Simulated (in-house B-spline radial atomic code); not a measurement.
**Am⁸⁰⁺: binding energies from hole states**

Aim: the cost of two holes at once in Am⁸⁰⁺, against the sum of the two single holes.

Method: Dirac-Hartree-Fock, average of configuration, Fermi nucleus, basis-set limit. Code: in-house B-spline radial atomic code version 1.

## (1) What is computed

- element: americium (Z = 95)
- charge: +80
- electrons: 15
- configuration: [Ne] 3s2 3p3
- Hamiltonian: Dirac-Coulomb
- nucleus: Fermi, rms radius 5.905 fm

The outer shells:

[Ne] 3s2 3p3
```
[Ne] core
3s [↑↓]
3p [↑ ][↑ ][↑ ]
```

The boxes draw the filling by Hund's rule, which heavy ions in jj coupling don't follow; these runs average over all states of the configuration.

The run's settings:

```ini
Z = 95
electrons = 15.0
configuration = [Ne] 3s2 3p3
hamiltonian = dirac
method = hf
spin_polarised = False
nucleus = fermi
rms_radius = 5.9048
mass_number = 243
atomic_mass = 243.061379889
speed_of_light = 137.035999084
```

This reference run was done before. Its total energy is -21840.016849 hartree, and its levels are (the highest eight at most):

| orbital | occupation | energy (eV) | <r> (bohr) |
| --- | --- | --- | --- |
| 1s1/2 | 2 | -133620.9 | 0.01301 |
| 2s1/2 | 2 | -31364.3 | 0.05320 |
| 2p1/2 | 2 | -30587.7 | 0.04292 |
| 2p3/2 | 4 | -25988.8 | 0.05318 |
| 3s1/2 | 2 | -12536.0 | 0.1315 |
| 3p1/2 | 1 | -12263.5 | 0.1223 |
| 3p3/2 | 2 | -11021.6 | 0.1377 |

Single holes known from earlier runs (ΔSCF): 1s 133583.6 eV, 2p1/2 30562.6 eV, 2p3/2 25981.8 eV, 3s 12535.3 eV, 3p 11434.8 eV.

## (2) The 2p3/2 and 2p1/2 holes

In configurations, a minus sign after the shell means j = l − 1/2 and a plus sign j = l + 1/2; the count of electrons follows.

The settings differ from step 1 so:

```diff
@@ -1,4 +1,4 @@
 Z = 95
-electrons = 15.0
-configuration = [Ne] 3s2 3p3
+electrons = 13.0
+configuration = 1s2 2s2 2p-1 2p+3 3s2 3p3
 hamiltonian = dirac
```

Main fields of the result record, rounded:

```text
{
  "status": "converged",
  "iterations": 13,
  "energy [hartree]": {"total": -19744.5106553, "kinetic": 26118.1147548, "nuclear": -46916.9269981, "coulomb": 1217.17412138, "exact_exchange": -162.872533398},
  "breit [hartree]": {"gaunt": 29.97367, "retardation": -2.559002, "frequency_dependence": -0.806},
  "qed [hartree]": {"self_energy": 37.75207, "uehling": -10.05986, "wichmann_kroll": 0.553173},
  "total_with_corrections [hartree]": -19689.6227019,
  "orbitals [hartree, bohr; first row names the columns]": [
    ["name", "occ", "eps", "<r>"],
    ["1s1/2", 2.0, -4960.6886, 0.012992],
    ["2s1/2", 2.0, -1184.2255, 0.052808],
    ["2p1/2", 1.0, -1096.9092, 0.03984],
    ["2p3/2", 3.0, -988.85632, 0.052528],
    ["3s1/2", 2.0, -478.30217, 0.12965],
    ["3p1/2", 1.0, -536.04416, 0.12278],
    ["3p3/2", 2.0, -422.12701, 0.13549]
  ],
  "sum_r [bohr^k]": {"-1": 494.0542, "1": 0.9820851, "2": 0.1177379},
  "energy_minus_base [hartree]": 2095.50619,
  "energy_minus_base_with_corrections [hartree]": 2089.0329
}
```

Wall time 0.28 s (1 thread, shared host).

energy_minus_base is the energy less that of the reference run.

## (3) The 3s and 3p holes

The settings differ from step 2 so:

```diff
@@ -2,3 +2,3 @@
 electrons = 13.0
-configuration = 1s2 2s2 2p-1 2p+3 3s2 3p3
+configuration = 1s2 2s2 2p6 3s1 3p2
 hamiltonian = dirac
```

Results of the run:

```text
{
  "status": "converged",
  "iterations": 7,
  "energy [hartree]": {"total": -20953.0739408, "kinetic": 27646.7575957, "nuclear": -49839.4409835, "coulomb": 1439.76392807, "exact_exchange": -200.154480964},
  "breit [hartree]": {"gaunt": 35.41362, "retardation": -3.089554, "frequency_dependence": -0.9915395},
  "qed [hartree]": {"self_energy": 37.56328, "uehling": -9.951536, "wichmann_kroll": 0.5492495},
  "total_with_corrections [hartree]": -20893.5474967,
  "orbitals [hartree, bohr; first row names the columns]": [
    ["name", "occ", "eps", "<r>"],
    ["1s1/2", 2.0, -4931.0365, 0.013006],
    ["2s1/2", 2.0, -1169.6136, 0.053152],
    ["2p1/2", 2.0, -1141.9548, 0.042843],
    ["2p3/2", 4.0, -972.25543, 0.053073],
    ["3s1/2", 1.0, -473.57423, 0.13068],
    ["3p1/2", 0.66667, -463.72983, 0.12148],
    ["3p3/2", 1.3333, -417.37914, 0.1367]
  ],
  "sum_r [bohr^k]": {"-1": 524.8145, "1": 0.8242314, "2": 0.0857401},
  "energy_minus_base [hartree]": 886.942908,
  "energy_minus_base_with_corrections [hartree]": 885.108105
}
```

It took 0.17 s on 1 thread, shared host.

## (4) The 2p1/2 and 3s holes

The settings differ from step 3 so:

```diff
@@ -2,3 +2,3 @@
 electrons = 13.0
-configuration = 1s2 2s2 2p6 3s1 3p2
+configuration = 1s2 2s2 2p-1 2p+4 3s1 3p3
 hamiltonian = dirac
```

Results of the run:

```text
{
  "status": "converged",
  "iterations": 14,
  "energy [hartree]": {"total": -20247.2531141, "kinetic": 26489.8470465, "nuclear": -47868.933407, "coulomb": 1307.87497774, "exact_exchange": -176.041731349},
  "breit [hartree]": {"gaunt": 31.88256, "retardation": -2.859169, "frequency_dependence": -1.059808},
  "qed [hartree]": {"self_energy": 37.33497, "uehling": -9.865412, "wichmann_kroll": 0.5433256},
  "total_with_corrections [hartree]": -20191.2430446,
  "orbitals [hartree, bohr; first row names the columns]": [
    ["name", "occ", "eps", "<r>"],
    ["1s1/2", 2.0, -4948.9847, 0.012996],
    ["2s1/2", 2.0, -1177.6014, 0.052975],
    ["2p1/2", 1.0, -1088.9374, 0.039982],
    ["2p3/2", 4.0, -981.23653, 0.052798],
    ["3s1/2", 1.0, -476.48881, 0.13008],
    ["3p1/2", 1.0, -532.32905, 0.12336],
    ["3p3/2", 2.0, -419.77318, 0.13599]
  ],
  "sum_r [bohr^k]": {"-1": 504.0712, "1": 0.908546, "2": 0.1025835},
  "energy_minus_base [hartree]": 1592.76374,
  "energy_minus_base_with_corrections [hartree]": 1587.41256
}
```

Wall time 0.31 s (1 thread, shared host).

## (5) The 1s and 3s holes

The settings differ from step 4 so:

```diff
@@ -2,3 +2,3 @@
 electrons = 13.0
-configuration = 1s2 2s2 2p-1 2p+4 3s1 3p3
+configuration = 1s1 2s2 2p6 3s1 3p3
 hamiltonian = dirac
```

Results of the run:

```text
{
  "status": "converged",
  "iterations": 14,
  "energy [hartree]": {"total": -16460.2961521, "kinetic": 21424.6980699, "nuclear": -38931.7814025, "coulomb": 1171.5037795, "exact_exchange": -124.716599016},
  "breit [hartree]": {"gaunt": 14.84777, "retardation": -1.753296, "frequency_dependence": -0.4728573},
  "qed [hartree]": {"self_energy": 23.24766, "uehling": -5.983546, "wichmann_kroll": 0.3301466},
  "total_with_corrections [hartree]": -16430.0514485,
  "orbitals [hartree, bohr; first row names the columns]": [
    ["name", "occ", "eps", "<r>"],
    ["1s1/2", 1.0, -4951.5233, 0.01362],
    ["2s1/2", 2.0, -1183.6434, 0.052753],
    ["2p1/2", 2.0, -1161.5204, 0.042293],
    ["2p3/2", 4.0, -985.5951, 0.052566],
    ["3s1/2", 1.0, -519.00987, 0.12896],
    ["3p1/2", 1.0, -468.67125, 0.12027],
    ["3p3/2", 2.0, -420.79829, 0.13564]
  ],
  "sum_r [bohr^k]": {"-1": 409.922, "1": 0.9345008, "2": 0.1039412},
  "energy_minus_base [hartree]": 5379.7207,
  "energy_minus_base_with_corrections [hartree]": 5348.60415
}
```

It took 0.31 s on 1 thread, shared host.

## (6) The 1s and 1s holes

The settings differ from step 5 so:

```diff
@@ -2,3 +2,3 @@
 electrons = 13.0
-configuration = 1s1 2s2 2p6 3s1 3p3
+configuration = 2s2 2p6 3s2 3p3
 hamiltonian = dirac
```

Results of the run:

```text
{
  "status": "converged",
  "iterations": 7,
  "energy [hartree]": {"total": -11950.228365, "kinetic": 15245.7803256, "nuclear": -28105.216971, "coulomb": 1037.69636785, "exact_exchange": -128.488087435},
  "breit [hartree]": {"gaunt": 7.0164, "retardation": -0.2492192, "frequency_dependence": -0.004886234},
  "qed [hartree]": {"self_energy": 9.380772, "uehling": -2.117666, "wichmann_kroll": 0.1161433},
  "total_with_corrections [hartree]": -11936.0612128,
  "orbitals [hartree, bohr; first row names the columns]": [
    ["name", "occ", "eps", "<r>"],
    ["2s1/2", 2.0, -1198.0924, 0.052294],
    ["2p1/2", 2.0, -1181.3442, 0.041753],
    ["2p3/2", 4.0, -999.04317, 0.052068],
    ["3s1/2", 2.0, -481.25672, 0.12888],
    ["3p1/2", 1.0, -474.04695, 0.11908],
    ["3p3/2", 2.0, -424.70687, 0.13455]
  ],
  "sum_r [bohr^k]": {"-1": 295.8853, "1": 1.0423, "2": 0.1210986},
  "energy_minus_base [hartree]": 9889.78848,
  "energy_minus_base_with_corrections [hartree]": 9842.59439
}
```

Run time: 0.16 s. Hardware: 1 thread, shared host.

Radial density 4πr²n(r) and radial functions P(r) = rR(r):

| r (bohr) | 4πr²n | 3s1/2 | 3p3/2 |
| --- | --- | --- | --- |
| 0.000922 | 5.125 | 0.6434 | 0.0132 |
| 0.00128 | 7.683 | 0.7812 | 0.0240 |
| 0.00178 | 11.19 | 0.9313 | 0.0434 |
| 0.00247 | 15.61 | 1.0788 | 0.0775 |
| 0.00343 | 20.66 | 1.1997 | 0.1369 |
| 0.00476 | 25.54 | 1.2513 | 0.2371 |
| 0.00661 | 29.45 | 1.1708 | 0.4002 |
| 0.00917 | 33.05 | 0.8820 | 0.6497 |
| 0.0127 | 41.54 | 0.3242 | 0.9976 |
| 0.0177 | 66.38 | -0.5083 | 1.4253 |
| 0.0246 | 113.0 | -1.3990 | 1.7945 |
| 0.0341 | 156.9 | -1.8915 | 1.8356 |
| 0.0473 | 148.0 | -1.4058 | 1.1899 |
| 0.0657 | 87.71 | 0.2817 | -0.3088 |
| 0.0913 | 54.21 | 2.3386 | -2.1252 |
| 0.127 | 50.44 | 3.1442 | -3.0146 |
| 0.176 | 23.41 | 2.1462 | -2.2831 |
| 0.244 | 3.132 | 0.7339 | -0.9093 |
| 0.339 | 0.07991 | 0.1037 | -0.1587 |
| 0.471 | 0.0002270 | 0.0045 | -0.0092 |

On the record's full grid the radial density has clear maxima near r = 0.040 bohr.

## (7) Binding energies

| two holes | ΔSCF (eV) | less the two single holes (eV) |
| --- | --- | --- |
| 2p3/2 and 2p1/2 | 57021.6 | 477.26 |
| 3s and 3p | 24134.9 | 164.86 |
| 2p1/2 and 3s | 43341.3 | 243.43 |
| 1s and 3s | 146389.7 | 270.76 |
| 1s and 1s | 269114.9 | 1947.64 |

**Reading.** Two holes cost more than the sum of each, because the second electron leaves a more charged ion. The excess runs from 164.9 eV (3s and 3p) to 1947.6 eV (1s and 1s); it tends to be largest where both holes are compact. Two partly filled shells share a symmetry and can mix in the average, which may lower the energy, in these hole states: 2p3/2 and 2p1/2; 2p1/2 and 3s; 1s and 3s; 2p1/2; 2p3/2. Values are for the free ion, measured from the vacuum level.
